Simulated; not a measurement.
# C₂H₆AlB: single points with varied inputs

How do the results and run time of C₂H₆AlB respond when the settings are drawn wide?

Method: the settings change from run to run; program: unnamed code, Gaussian basis.

## Step 1: The geometry

The structure was relaxed beforehand with PBE0-D4 in a triple-zeta def2 set.

10 atoms, charge 0, spin multiplicity 1.

Atoms are counted from 1 here; the program's logs count them from 0.

Bond lengths: B1–C2 1.544 Å, B1–H5 1.202 Å, B1–H6 1.199 Å, C2–C3 1.350 Å, C2–Al4 1.951 Å, C3–H7 1.092 Å, C3–H8 1.091 Å, Al4–H9 1.591 Å, Al4–H10 1.586 Å. Angles: C2–B1–H5 119.3°, C2–B1–H6 122.1°, H5–B1–H6 118.5°, B1–C2–C3 116.5°, B1–C2–Al4 125.8°, C3–C2–Al4 117.7°, C2–C3–H7 121.6°, C2–C3–H8 123.2°, H7–C3–H8 115.1°, C2–Al4–H9 117.4°, C2–Al4–H10 121.7°, H9–Al4–H10 120.9°.

## Step 2: SPW92/STO-3G

Options: charge +1, multiplicity 2, coordinates scaled by 0.96.

File in.yaml:

```yaml
crystal:
  periodic: [false, false, false]
  atoms:
    - {symbol: B, position_ang: [-1.343100, 0.256534, -0.751590]}
    - {symbol: C, position_ang: [-0.047202, -0.077249, -0.114249]}
    - {symbol: C, position_ang: [0.608634, -1.071611, -0.624159]}
    - {symbol: Al, position_ang: [0.713731, 0.807604, 1.350368]}
    - {symbol: H, position_ang: [-1.706580, -0.365480, -1.653163]}
    - {symbol: H, position_ang: [-2.005398, 1.120326, -0.377090]}
    - {symbol: H, position_ang: [0.240490, -1.610362, -1.444449]}
    - {symbol: H, position_ang: [1.534077, -1.397255, -0.256724]}
    - {symbol: H, position_ang: [2.063726, 0.300617, 1.854721]}
    - {symbol: H, position_ang: [0.021303, 1.987725, 2.019215]}
basis:
  gaussian: {orbitals: STO-3G}
total_charge: 1
magnetization: {spin_polarized: true, initial_magnetization: 1}
hamiltonian: {xc: {name: SPW92}}
output: {forces: true}
```

Run with:

```sh
> dft run in.yaml --threads 2 --pin off --events-out ev --progress --plain --max-ram 4352MiB
```

Standard output (excerpt; [...] marks lines left out):

```text
Functional definition: SPW92
  name "SPW92"
  cite "Dirac, Proc. Camb. Phil. Soc. 26, 376 (1930) doi:10.1017/S0305004100016108"
  cite "Slater, Phys. Rev. 81, 385 (1951) doi:10.1103/PhysRev.81.385"
  cite "Perdew & Wang, Phys. Rev. B 45, 13244 (1992) doi:10.1103/PhysRevB.45.13244"
[...]
376 factors; integrals over basis functions are off by at most 7.8e-5 eV
[...]
mean field -9262.91393195 eV, -340.4058083708 hartree, gradient 1.6e-5 eV, S^2 0.751684; 4 other end points of the search recorded, 0 dependent functions left out
[...]
reference -9262.91395358 eV, -340.4058091654 hartree; 18, 17 occupied and 12, 13 virtual orbitals, 376 factors
Total energy: -9262.91395358 eV, -340.4058091654 hartree
Atom 0 at    -1.343100     0.256534    -0.751590 Å, force    -0.814346     2.049593     1.457293 eV/Å
Atom 1 at    -0.047202    -0.077249    -0.114249 Å, force    -2.023197     0.433013    -1.085690 eV/Å
Atom 2 at     0.608634    -1.071611    -0.624159 Å, force     1.853493    -0.943519     0.442106 eV/Å
Atom 3 at     0.713731     0.807604     1.350368 Å, force     0.636798     2.114228     2.610133 eV/Å
Atom 4 at    -1.706580    -0.365480    -1.653163 Å, force    -0.216081    -0.899730    -1.071497 eV/Å
Atom 5 at    -2.005398     1.120326    -0.377090 Å, force    -0.895854     0.770572     0.104853 eV/Å
Atom 6 at     0.240490    -1.610362    -1.444449 Å, force    -1.016040    -1.562370    -2.341199 eV/Å
Atom 7 at     1.534077    -1.397255    -0.256724 Å, force     2.721791    -1.187275     0.850041 eV/Å
Atom 8 at     2.063726     0.300617     1.854721 Å, force     0.048989    -0.551730    -0.519230 eV/Å
Atom 9 at     0.021303     1.987725     2.019215 Å, force    -0.295552    -0.222782    -0.446810 eV/Å
Dipole moment:     0.218287    -0.100374     0.062927 e Å
```

Run time: 1.3 s. Hardware: 2 threads of Arm Neoverse V1, shared host.

Largest force 3.419 eV/Å, ⟨S²⟩ 0.752.

## Step 3: HSE06/def2-TZVPD

Set apart from the defaults: charge +1, multiplicity 2.

File in.yaml:

```yaml
crystal:
  periodic: [false, false, false]
  atoms:
    - {symbol: B, position_ang: [-1.399062, 0.267223, -0.782906]}
    - {symbol: C, position_ang: [-0.049168, -0.080468, -0.119010]}
    - {symbol: C, position_ang: [0.633993, -1.116261, -0.650166]}
    - {symbol: Al, position_ang: [0.743470, 0.841254, 1.406634]}
    - {symbol: H, position_ang: [-1.777688, -0.380708, -1.722045]}
    - {symbol: H, position_ang: [-2.088956, 1.167007, -0.392802]}
    - {symbol: H, position_ang: [0.250510, -1.677461, -1.504634]}
    - {symbol: H, position_ang: [1.597997, -1.455474, -0.267421]}
    - {symbol: H, position_ang: [2.149714, 0.313143, 1.932001]}
    - {symbol: H, position_ang: [0.022191, 2.070547, 2.103349]}
basis:
  gaussian: {orbitals: def2-TZVPD}
total_charge: 1
magnetization: {spin_polarized: true, initial_magnetization: 1}
hamiltonian: {xc: {name: HSE06}}
output: {forces: true}
```

Same command.

Standard output:

```text
Functional definition: HSE06
  name "HSE06"
  cite "Heyd, Scuseria & Ernzerhof, J. Chem. Phys. 118, 8207 (2003) doi:10.1063/1.1564060"
  cite "Krukau, Vydrov, Izmaylov & Scuseria, J. Chem. Phys. 125, 224106 (2006) doi:10.1063/1.2404663"
  cite "Heyd & Scuseria, J. Chem. Phys. 120, 7274 (2004) doi:10.1063/1.1668634"
  cite "Ernzerhof & Perdew, J. Chem. Phys. 109, 3313 (1998) doi:10.1063/1.476928"
  cite "Perdew, Burke & Ernzerhof, Phys. Rev. Lett. 77, 3865 (1996) doi:10.1103/PhysRevLett.77.3865"
  parent pbe
  parameter a = 0.25
  parameter omega = 0.11/bohr
  # The whole range is PBE's own exchange, as in plane waves. The composition of these papers is wPBEh.
  exchange = pbe_x - a*pbe_x_sr(omega) + a*exact_x_sr(omega)
  correlation = pbe_c
1113 factors; their error is unknown
182 factors; integrals over basis functions are off by at most 8.2e-7 eV
mean field evaluation 1: about -9411.2520 eV, gradient 5.3e1 eV
mean field evaluation 2: about -9278.5657 eV, gradient 1.2e2 eV
mean field evaluation 4: about -9424.2798 eV, gradient 1.7e1 eV
mean field evaluation 8: about -9427.3961 eV, gradient 1.5e0 eV
mean field evaluation 16: about -9427.4092 eV, gradient 9.2e-3 eV
mean field evaluation 32: about -9427.2389 eV, gradient 1.2e0 eV
mean field -9427.40922469 eV, -346.4508988800 hartree, gradient 1.2e-5 eV, S^2 0.758311; 5 other end points of the search recorded, 0 dependent functions left out
the calculation of the forces begins
reference -9427.40927384 eV, -346.4509006860 hartree; 18, 17 occupied and 190, 191 virtual orbitals, 1113 factors
Total energy: -9427.40927384 eV, -346.4509006860 hartree
Atom 0 at    -1.399062     0.267223    -0.782906 Å, force    -0.994288     1.960522     1.232718 eV/Å
Atom 1 at    -0.049168    -0.080468    -0.119010 Å, force    -0.225348    -3.087869    -3.285324 eV/Å
Atom 2 at     0.633993    -1.116261    -0.650166 Å, force     0.595319     0.798479     1.253569 eV/Å
Atom 3 at     0.743470     0.841254     1.406634 Å, force     0.470110     1.464386     1.829250 eV/Å
Atom 4 at    -1.777688    -0.380708    -1.722045 Å, force     0.423980    -0.308377     0.006981 eV/Å
Atom 5 at    -2.088956     1.167007    -0.392802 Å, force     0.055001    -0.216180    -0.176956 eV/Å
Atom 6 at     0.250510    -1.677461    -1.504634 Å, force    -0.097238     0.077309     0.003395 eV/Å
Atom 7 at     1.597997    -1.455474    -0.267421 Å, force     0.048245    -0.113605    -0.077135 eV/Å
Atom 8 at     2.149714     0.313143     1.932001 Å, force    -0.045643    -0.395061    -0.432472 eV/Å
Atom 9 at     0.022191     2.070547     2.103349 Å, force    -0.230138    -0.179605    -0.354027 eV/Å
Dipole moment:     0.116468    -0.256566    -0.171175 e Å
```

Wall time 19 s (2 threads of Arm Neoverse V1, shared host); peak memory 0.59 GiB.

Largest force 4.514 eV/Å, ⟨S²⟩ 0.758.

## Step 4: PBE/def2-TZVP

This run has atoms shaken by 0.08 Å, density fitting with def2-universal-jkfit, D4 dispersion.

File in.yaml:

```yaml
crystal:
  periodic: [false, false, false]
  atoms:
    - {symbol: B, position_ang: [-1.512490, 0.261899, -0.832904]}
    - {symbol: C, position_ang: [-0.196822, -0.109393, -0.124761]}
    - {symbol: C, position_ang: [0.644637, -1.261035, -0.655255]}
    - {symbol: Al, position_ang: [0.706709, 0.823165, 1.410912]}
    - {symbol: H, position_ang: [-1.769743, -0.274512, -1.729308]}
    - {symbol: H, position_ang: [-2.104470, 1.248593, -0.364886]}
    - {symbol: H, position_ang: [0.213361, -1.584603, -1.547871]}
    - {symbol: H, position_ang: [1.544070, -1.420569, -0.295381]}
    - {symbol: H, position_ang: [2.070765, 0.317935, 1.835513]}
    - {symbol: H, position_ang: [0.066436, 2.117102, 2.124475]}
basis:
  gaussian: {orbitals: def2-TZVP, fitting: {mean_field: def2-universal-jkfit}}
hamiltonian: {xc: {name: PBE}, dispersion: d4}
```

Same command.

Standard output:

```text
Functional definition: PBE
  name "PBE"
  cite "Perdew, Burke & Ernzerhof, Phys. Rev. Lett. 77, 3865 (1996) doi:10.1103/PhysRevLett.77.3865"
  parent pbe
  parameter kappa = 0.804
  parameter beta = 0.06672455060314922
  exchange = pbe_x(kappa = kappa, mu = beta*pi^2/3)
  correlation = pbe_c(beta = beta)
461 factors; integrals over basis functions are off by at most 7.4e-1 eV
mean field evaluation 1: about -9425.9315 eV, gradient 5.6e1 eV
mean field evaluation 2: about -9401.4649 eV, gradient 9.9e1 eV
mean field evaluation 4: about -9434.4993 eV, gradient 9.9e0 eV
mean field evaluation 8: about -9434.8431 eV, gradient 3.2e-1 eV
mean field evaluation 16: about -9434.8434 eV, gradient 5.8e-5 eV
mean field -9434.84340412 eV, -346.7240999349 hartree, gradient 5.8e-5 eV, S^2 0.000000; 0 other end points of the search recorded, 0 dependent functions left out
reference -9434.84345537 eV, -346.7241018181 hartree; 18, 18 occupied and 148, 148 virtual orbitals, 461 factors
Total energy: -9435.02614938 eV, -346.7308156994 hartree
```

It took 2 s on 2 threads of Arm Neoverse V1, shared host.

## Step 5: PBE0-DH/6-31++G**

Options: multiplicity 3, coordinates scaled by 0.96, density fitting with cc-pVTZ-jkfit, a point charge of 0.50 e beside it, relativity set to scalar, the search for lower states set to light.

File in.yaml:

```yaml
crystal:
  periodic: [false, false, false]
  atoms:
    - {symbol: B, position_ang: [-1.343100, 0.256534, -0.751590]}
    - {symbol: C, position_ang: [-0.047202, -0.077249, -0.114249]}
    - {symbol: C, position_ang: [0.608634, -1.071611, -0.624159]}
    - {symbol: Al, position_ang: [0.713731, 0.807604, 1.350368]}
    - {symbol: H, position_ang: [-1.706580, -0.365480, -1.653163]}
    - {symbol: H, position_ang: [-2.005398, 1.120326, -0.377090]}
    - {symbol: H, position_ang: [0.240490, -1.610362, -1.444449]}
    - {symbol: H, position_ang: [1.534077, -1.397255, -0.256724]}
    - {symbol: H, position_ang: [2.063726, 0.300617, 1.854721]}
    - {symbol: H, position_ang: [0.021303, 1.987725, 2.019215]}
basis:
  gaussian: {orbitals: "6-31++G**", fitting: {mean_field: cc-pVTZ-jkfit}, point_charges: [{charge: 0.50, position_ang: [6.186, 0.304, 0.223]}]}
magnetization: {spin_polarized: true, initial_magnetization: 2}
hamiltonian: {xc: {name: PBE0-DH}, pseudopotentials: {relativity: scalar}}
scf: {lower_state_search: light}
```

Same command.

Standard output (excerpt; [...] marks lines left out):

```text
Functional definition: PBE0-DH
  name "PBE0-DH"
  cite "Brémond & Adamo, J. Chem. Phys. 135, 024106 (2011) doi:10.1063/1.3604569"
  cite "Perdew, Burke & Ernzerhof, Phys. Rev. Lett. 77, 3865 (1996) doi:10.1103/PhysRevLett.77.3865"
[...]
538 factors; integrals over basis functions are off by at most 1.4e-1 eV
[...]
mean field -9441.12050942 eV, -346.9547793000 hartree, gradient 2.6e-6 eV, S^2 2.013601; 6 other end points of the search recorded, 0 dependent functions left out
8 core orbitals not correlated: weight in the atoms' cores, before any rotation towards them, 1.000 or more for the frozen orbitals, at most 0.000 for the correlated occupied ones
reference -9441.12055432 eV, -346.9547809498 hartree; 11, 9 occupied and 97, 99 virtual orbitals, 538 factors
second order -14.03349720 eV of doubles, -0.00000000 eV of singles
Total energy: -9442.87474147 eV, -347.0192461385 hartree
Relativity: scalar
```

Wall time 23 s (2 threads of Arm Neoverse V1, shared host).

⟨S²⟩ 2.014.

(Continued in part 2 of 2.)
